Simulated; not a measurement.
# ZnSe (Stilleite): field gradients as cell or settings change, part 2 of 2

Aim: follow the field gradients at the nuclei of ZnSe (Stilleite) through further changes. The cell is a COD entry. Its positions were relaxed in an earlier run. Planned: z stretched by -2 %, ions relaxed; z stretched by -1 %, ions relaxed; z stretched by +1 %, ions relaxed; z stretched by +2 %, ions relaxed.

DFT, PBE, plane-wave PAW, default files, scalar-relativistic, frozen cores. Earlier steps stand in the parts before.

### Step 4. Z stretched by +1 %, ions relaxed

Input file input.yaml:

```yaml
crystal:
  lattice:
    - [0.0, 2.8338, 2.862138]
    - [2.8338, 0.0, 2.862138]
    - [2.8338, 2.8338, 0.0]
  atoms:
    - { symbol: Zn, position: [0.0, 0.0, 0.0] }
    - { symbol: Se, position: [0.25, 0.25, 0.25] }
kpoints:
  mp_grid: { grid: [13, 13, 13] }
scf:
  occupations: { method: fermi_dirac, width: 0.02 }
hamiltonian:
  xc: pbe
  pseudopotentials: { kind: paw, frozen_core: stored }
output:
  forces: true
  stress: true
  populations: true
  efg: { quadrupole_moments_barn: { Zn: 0.122 } }
  write_density: true
  write_potential: true
  elf: true
  volumetric_format: npy
relax:
  f_tol: 0.02
  max_steps: 60
```

Command:

```console
> dft run input.yaml --threads 1 --pin off --max-ram 3072MiB --backend cpu --events-out ev --progress --plain --runs-dir out
```

The program printed (excerpt; [...] marks lines left out):

```text
Warning: output.stress: scf.convergence.dr2_threshold = 1e-7 eV (the SCF's general default) is looser than the 2e-10 eV advised for a printed stress (1e-10 eV for each atom of the cell: 2). What an SCF threshold leaves in a stress goes as its square root, and in the free energy as the [...]
Warning: RAYON_NUM_THREADS=1 ignored (pool sized by the plan → 1); use --threads N
[...]
Pseudopotentials: kind: paw
Pseudopotential: Zn, paw, valence charge 12, recommended cutoff 420 eV (normal), Zn.paw
Pseudopotential: Se, paw, valence charge 16, recommended cutoff 420 eV (normal), Se.paw
Functional definition: PBE
[...]
Crystal: 2 atoms, lattice volume = 45.968 Å³
Basis set: ecut = 420 eV, 909 PW (Γ), exchange–correlation on 54×54×54 points (8 copies of the dense FFT grid, shifted against one another)
Bands: 18, of which v1, the nominal top of the filled ones, is band 14 counted from 1 (13 counted from 0)
Symmetry: 8 space group operations
Space group: I-4m2 (ITA 119), of the structure as read, at distance tolerance 3.6e-5 Å
[...]
        0.000000       1.574223       0.000000
        0.000000       0.000000       1.228409
  P = ⅓ Tr σ = 1.4590 GPa (14.590 kbar)
--- PAW observables at the nuclei: V_zz in 10²¹ V/m², potentials from the cell's mean, atoms counted from 1 ---
  atom   1  Zn V_zz =    -0.152257   η = 0.0000   by run symmetry: allowed   C_q = -0.4491 MHz
            electrostatic potential = -3941.818064 V   contact ρ = none
  atom   2  Se V_zz =    +0.421897   η = 0.0000   by run symmetry: allowed
            electrostatic potential = -4709.431352 V   contact ρ = none
--- Band table (eV; the first three rows and the last of 196) ---
  k-point 0: bands = ["-40.1889", "-40.1889", "-40.1873", "-40.1851", "-40.1831", "-6.5567", "0.1364", "0.1408", "0.1408", "0.5007", "0.5023", "6.6173", "6.6542", "6.6542", "7.8902", "12.4555", "12.4555", "12.4595"]
[...]
--- Relaxed structure (1 steps of the walk, 1 accepted, 0 SCFs on fresh bases) ---
  F+E_penalty+E_count = -8789.53174350 eV   max|allowed force component| = 9.021e-17 eV/Å
  atoms:
    - { symbol: Zn, position: [0.0, 0.0, 0.0] }
    - { symbol: Se, position: [0.25, 0.25, 0.25] }
--- Löwdin populations: 2 sites ---
  site symbol       q [e]
     0     Zn     10.7673
     1     Se     17.0369
  spilling = 0.006995 (of n_electrons = 28.000000)
```

It took 70 s on 1 thread of Intel Xeon at 2.50GHz (Skylake/Cascade Lake), shared host; peak memory 0.51 GiB.

No atom moved: the forces were under the tolerance from the start.

At the end: gap on the mesh 1.24 eV, largest force 0.000 eV/Å, pressure 1.5 GPa.

Against step 2 (V_zz in 10²¹ V/m²):

```
site  atoms  V_zz, step 2  V_zz, step 4  η, step 2  η, step 4
  Zn      1          0.34         -0.15       0.00       0.00
  Se      2         -0.81          0.42       0.00       0.00
```

The sizes of the gradients above 0.15 moved by 56 % at Zn (0.34 to -0.15), with a change of sign at Zn, Se. With rigid cores the core electrons don't respond to the crystal's field.

The maps below are laid out on this run's own conventional cell (a, b, c = 4.008, 4.008, 5.724 Å).

Density in a lattice plane of the grid's cell (edges 4.01 and 5.72 Å, at 0.000 of the third edge), which holds Zn and Se.

Ten even steps from ' ' (0.01 e/Å³) to '@' (46.00 e/Å³):
```
==::                          ::
                                
                                
                                
                                
                                
                                
                                
                                
                                
                                
                                
                                
              ::==::            
            ..++%%++..          
              ::==::            
                                
                                
==::                          ::
@@++..                      ..++
```
Columns run along the first of these edges and rows up along the second, over one cell in 16 and 20 even steps from the bottom left corner. Atoms in the plane (fractional): Zn at (0.00, 0.00), Se at (0.50, 0.25).

ELF in the same plane.

Ten even steps from '0' (0.00) to '9' (0.82):
```
0002222232222200
0122211000112221
2222110000011222
1111100000001111
1111000000000111
1000000000000000
0000000000000000
0000000000000000
0000011232210000
0000135666531000
0002467888764200
0014789999987410
0136889878988631
1147897434798741
1258996212699852
1247998434899742
2224899878998422
0112589999985211
0001258888852200
0001235666532100
```
Columns run along the first of these edges and rows up along the second, over one cell in 16 and 20 even steps from the bottom left corner. Atoms in the plane (fractional): Zn at (0.00, 0.00), Se at (0.50, 0.25).

Both are smooth fields of the valence electrons: close to the nuclei they are not physical.

The highest ELF values outside the cores: 0.83 on the Se–Zn line, 0.9 Å from Se.

### Step 5. Z stretched by +2 %, ions relaxed

input.yaml, as its differences from that of step 4:

```diff
@@ -2,4 +2,4 @@
   lattice:
-    - [0.0, 2.8338, 2.862138]
-    - [2.8338, 0.0, 2.862138]
+    - [0.0, 2.8338, 2.890476]
+    - [2.8338, 0.0, 2.890476]
     - [2.8338, 2.8338, 0.0]
@@ -20,6 +20,2 @@
   efg: { quadrupole_moments_barn: { Zn: 0.122 } }
-  write_density: true
-  write_potential: true
-  elf: true
-  volumetric_format: npy
 relax:
```

Command:

```console
> dft run input.yaml --threads 1 --pin off --max-ram 3072MiB --backend cpu --events-out ev --progress --plain --runs-dir out
```

The program printed:

```text
Warning: output.stress: scf.convergence.dr2_threshold = 1e-7 eV (the SCF's general default) is looser than the 2e-10 eV advised for a printed stress (1e-10 eV for each atom of the cell: 2). What an SCF threshold leaves in a stress goes as its square root, and in the free energy as the threshold itself, and one threshold admits the most on a small cell: of the crystals measured, under no hybrid functional and no lock of the moments, on runs that ended without the residual-converged pass, on stresses that held no estimate of that error, the worst erred by over 100 MPa in a component at 1e-7 eV an atom and by under 5 at 1e-10. Every solve of this run answers to scf.convergence.dr2_threshold, and the tensor of one is reported: a single SCF on the reported geometry and on this run's grids (its basis.xc_grid and basis.ecutrho_ratio typed), with scf.convergence.dr2_threshold at 2e-10 eV or tighter, prints it and tightens no other solve. Else set scf.convergence.dr2_threshold to 2e-10 eV or tighter. The threshold is an SCF's pass mark: one that does not reach it within its budget of iterations ends unconverged, or closes short of it on a stop that the run arms, and scf.convergence.dr2_threshold's page says what that costs each kind of run
Warning: RAYON_NUM_THREADS=1 ignored (pool sized by the plan → 1); use --threads N
Engine: dft, x86_64-unknown-linux-gnu
Pseudopotentials: kind: paw
Pseudopotential: Zn, paw, valence charge 12, recommended cutoff 420 eV (normal), Zn.paw
Pseudopotential: Se, paw, valence charge 16, recommended cutoff 420 eV (normal), Se.paw
Functional definition: PBE
  parameter kappa = 0.804
  parameter beta = 0.06672455060314922
  exchange = pbe_x(kappa = kappa, mu = beta*pi^2/3)
  correlation = pbe_c(beta = beta)
Crystal: 2 atoms, lattice volume = 46.423 Å³
Basis set: ecut = 420 eV, 909 PW (Γ), exchange–correlation on 60×60×54 points (8 copies of the dense FFT grid, shifted against one another)
Bands: 18, of which v1, the nominal top of the filled ones, is band 14 counted from 1 (13 counted from 0)
Symmetry: 8 space group operations
Space group: I-4m2 (ITA 119), of the structure as read, at distance tolerance 3.6e-5 Å
k-points: 196 of 2197 (time reversal used)
Non-local potential: Zn, projectors of the file, l = 0: 2, l = 1: 2, l = 2: 3, l = 3: 1
Non-local potential: Se, projectors of the file, l = 0: 2, l = 1: 2, l = 2: 3, l = 3: 1
PAW form: soft (Blöchl's): semilocal exchange-correlation on the pseudo side does not see the compensation charge
PAW one-centre angular grid: Zn, 590 points (default); XC on 64 Gauss nodes
PAW one-centre angular grid: Se, 590 points (default); XC on 64 Gauss nodes
Initial density: superposition of atomic densities (neutral atoms: chi_scale 0, normalization atom), corrected by the library's trained network
Initial wavefunctions: pseudopotential atomic-orbital guess
Functional: x = pbe(κ = 0.804, μ = 0.2195149727645171), c = pbe(β = 0.06672455060314922)
SCF iter   1: F=—  HF=-8789.534172 eV  |F-HF|=—  |Δ(HF+E_count)|=         —  Δρ=8.34e-4  dr2=5.00e-4  ethr=1.77e-3  ⟨swp⟩=6.0  Hψ=18143  notcnv=0
preconditioner: auto → none  [insulator: Δε(μ)=1.175 eV  Ē_g=11.818 eV  σ=0.020 eV  W_gap=1.00  n_scr=14 (ndim 8)  ℏωp=23.1 eV  f_vac=0.126  D(μ)=0.00/eV (n_scr^D=0)  ε∞_Penn≈4.8]
SCF iter   2: F=—  HF=-8789.533991 eV  |F-HF|=—  |Δ(HF+E_count)|=   1.81e-4  Δρ=3.99e-4  dr2=3.95e-5  ethr=1.78e-6  ⟨swp⟩=2.2  Hψ=8462  notcnv=0
SCF iter   3: F=—  HF=-8789.534012 eV  |F-HF|=—  |Δ(HF+E_count)|=   2.05e-5  Δρ=1.75e-4  dr2=8.20e-6  ethr=1.41e-7  ⟨swp⟩=2.0  Hψ=5184  notcnv=0
SCF iter   4: F=—  HF=-8789.534014 eV  |F-HF|=—  |Δ(HF+E_count)|=   2.63e-6  Δρ=8.12e-5  dr2=1.29e-6  ethr=2.93e-8  ⟨swp⟩=2.0  Hψ=5096  notcnv=0
SCF iter   5: F=—  HF=-8789.534019 eV  |F-HF|=—  |Δ(HF+E_count)|=   4.37e-6  Δρ=1.39e-5  dr2=1.42e-7  ethr=4.60e-9  ⟨swp⟩=2.0  Hψ=6272  notcnv=0
SCF iter   6: F=-8789.534019 eV  HF=-8789.534019 eV  |F-HF|=7.77e-9  |Δ(HF+E_count)|=   2.08e-8  Δρ=4.12e-6  dr2=6.30e-9  ethr=3.57e-10  ⟨swp⟩=4.8  Hψ=13139  notcnv=0
SCF 1 converged in 6 iterations: F = -8789.534019 eV  dr2 = 6.30e-9
relax step   1: F+E_penalty+E_count = -8789.53401871 eV  Δ(F+E_penalty+E_count) = +0.000e0 eV  max|allowed force component| = 1.145e-16 eV/Å  Δτ_max = 0.0000 Å  (6 SCF iters, accepted)
NSCF: frozen V_eff on 196 k-points
the band table was solved once a step of the walk had ended and its energy, with any forces and stress, was formed, with the checks that follow a solve (18654 applications of the Hamiltonian). They found nothing against the state; the energy, forces and stress were not computed again (output.eigenvalues in the input reference)
SCF converged after 6 iterations
Free energy (F): -8789.534019 eV
Harris-Foulkes:  -8789.534019 eV  (|F-HF|=7.77e-9)
Internal energy: -8789.534019 eV  (E = F + TS)
E sigma→0 (E₀):  -8789.534019 eV
Fermi energy:    7.135253 eV
--- Per-component energies (eV) ---
  E_band       = -387.434476
  E_kinetic    = 249.662726
  E_local      = -4420.293887  (includes V_loc(G=0)·N_el)
  E_nonlocal   = 18.549263
  E_hartree    = 2046.560899
  E_xc         = -241.230094
  E_vxc        = -149.924569  (∫ρ·V_xc dr)
  E_paw        = -3739.584869  (= ΣΔE_a)
  E_vpaw       = -178.549390  (= ΣTr[D̂ρ^β])
  E_aug_tail   = -0.000929  (compensation charges beyond the density's cutoff)
  E_ewald      = -2703.197126
  E_smearing   = -0.000000  (= −TS)
  E_closure    = -0.000000  (closes the sum)
  Σ components = -8789.534019   (vs F -8789.534019, Δ=0.00e0)
--- Forces (eV/Å), atoms counted from 1 ---
  atom   1  Zn    -0.00000000    -0.00000000     0.00000000
  atom   2  Se     0.00000000     0.00000000    -0.00000000
  max |Σ_I F_I| component: 1.04e-16 eV/Å
--- Stress (GPa, compression-positive) ---
        1.079454       0.000000       0.000000
        0.000000       1.079454      -0.000000
        0.000000      -0.000000       0.374281
  P = ⅓ Tr σ = 0.8444 GPa (8.444 kbar)
--- PAW observables at the nuclei: V_zz in 10²¹ V/m², potentials from the cell's mean, atoms counted from 1 ---
  atom   1  Zn V_zz =    -0.308610   η = 0.0000   by run symmetry: allowed   C_q = -0.9104 MHz
            electrostatic potential = -3941.690333 V   contact ρ = none
  atom   2  Se V_zz =    +0.833891   η = 0.0000   by run symmetry: allowed
            electrostatic potential = -4709.301470 V   contact ρ = none
--- Band table (eV; the first three rows and the last of 196) ---
  k-point 0: bands = ["-40.3021", "-40.3021", "-40.2990", "-40.2989", "-40.2949", "-6.6272", "0.0345", "0.0434", "0.0434", "0.3920", "0.3948", "6.4591", "6.5335", "6.5335", "7.7169", "12.3254", "12.3254", "12.3339"]
  k-point 1: bands = ["-40.3021", "-40.3021", "-40.2990", "-40.2989", "-40.2949", "-6.5898", "0.0389", "0.0472", "0.0495", "0.3915", "0.3940", "5.8486", "6.4244", "6.4772", "8.2677", "12.2563", "12.4288", "12.4353"]
  k-point 2: bands = ["-40.3021", "-40.3021", "-40.2990", "-40.2988", "-40.2949", "-6.4830", "0.0523", "0.0616", "0.0659", "0.3911", "0.3926", "4.8059", "6.2642", "6.3299", "8.9162", "12.3047", "12.6770", "12.6823"]
  k-point 195: bands = ["-40.3018", "-40.3018", "-40.2991", "-40.2990", "-40.2947", "-5.6344", "0.0938", "0.2793", "0.2848", "0.4341", "0.5642", "1.7808", "4.2987", "4.5031", "9.7464", "10.2959", "16.6509", "17.3284"]
--- Relaxed structure (1 steps of the walk, 1 accepted, 0 SCFs on fresh bases) ---
  F+E_penalty+E_count = -8789.53401871 eV   max|allowed force component| = 1.145e-16 eV/Å
  atoms:
    - { symbol: Zn, position: [0.0, 0.0, 0.0] }
    - { symbol: Se, position: [0.25000000000000006, 0.25000000000000006, 0.24999999999999994] }
--- Löwdin populations: 2 sites ---
  site symbol       q [e]
     0     Zn     10.7706
     1     Se     17.0344
  spilling = 0.006964 (of n_electrons = 28.000000)
```

It took 61 s on 1 thread of Intel Xeon at 2.50GHz (Skylake/Cascade Lake), shared host; peak memory 0.51 GiB.

No atom moved: the forces were under the tolerance from the start.

State: gap on the mesh 1.18 eV, largest force 0.000 eV/Å, pressure 0.8 GPa.

What changed since step 2 (V_zz in 10²¹ V/m²):

```
site  atoms  V_zz, step 2  V_zz, step 5  η, step 2  η, step 5
  Zn      1          0.34         -0.31       0.00       0.00
  Se      2         -0.81          0.83       0.00       0.00
```

The sizes of the gradients above 0.15 moved by 10 % at Zn (0.34 to -0.31), with a change of sign at Zn, Se. With rigid cores the core electrons don't respond to the crystal's field.

### Step 6. Spectra that follow from step 5

These are for the changed cell of step 5 (z stretched by +2 %, ions relaxed; gap on the mesh 1.18 eV, largest force 0.000 eV/Å, pressure 0.8 GPa).

⁶⁷Zn (I = 5/2, Q = 122.0 mb) at 9.40 T, Larmor frequency 25.1 MHz. Second-order quadrupolar shifts of the central transition; chemical shifts are not computed, so all sites share one zero.

```
site  count  C_Q (MHz)     η  ν_Q (MHz)  δ_QIS (ppm)
  Zn      1     -0.910  0.00      0.137         -7.9
```

⁶⁷Zn central transition, static powder:

kHz, intensity and a bar:
```
     -0.7          3 
     -0.6        100 ##############################
     -0.6         58 #################
     -0.5         43 ############
     -0.4         36 ###########
     -0.4         33 #########
     -0.3         31 #########
     -0.2         29 ########
     -0.2         29 ########
     -0.1         28 ########
      0.0         28 ########
      0.0         23 ######
      0.1         23 ######
      0.2         26 #######
      0.2         30 #########
      0.3         40 ############
      0.4         71 #####################
      0.4          2
```

### Step 7. Summary of results

The summary covers parts 1 to 2.

| quantity | value |
| --- | --- |
| state (step 1) | gap on the mesh 1.29 eV, largest force 0.000 eV/Å, pressure 2.1 GPa |
| V_zz by site, step 1 (10²¹ V/m²) | all zero by symmetry |
| step 3 (z stretched by -1 %, ions relaxed) against step 2 | 50 % at Zn (0.34 to 0.17) |
| step 4 (z stretched by +1 %, ions relaxed) against step 2 | 56 % at Zn (0.34 to -0.15), with a change of sign at Zn, Se |
| step 5 (z stretched by +2 %, ions relaxed) against step 2 | 10 % at Zn (0.34 to -0.31), with a change of sign at Zn, Se |

**Reading.** All gradients vanish by symmetry in step 1. For step 5: at 9.40 T the ⁶⁷Zn line of the largest coupling listed spans about 0.42 kHz under magic-angle spinning and 1 kHz static, from the quadrupolar part alone (no shift anisotropy).

These are semilocal Kohn-Sham gaps, which aren't the measured quantity. Such gaps usually fall short of the measured ones.
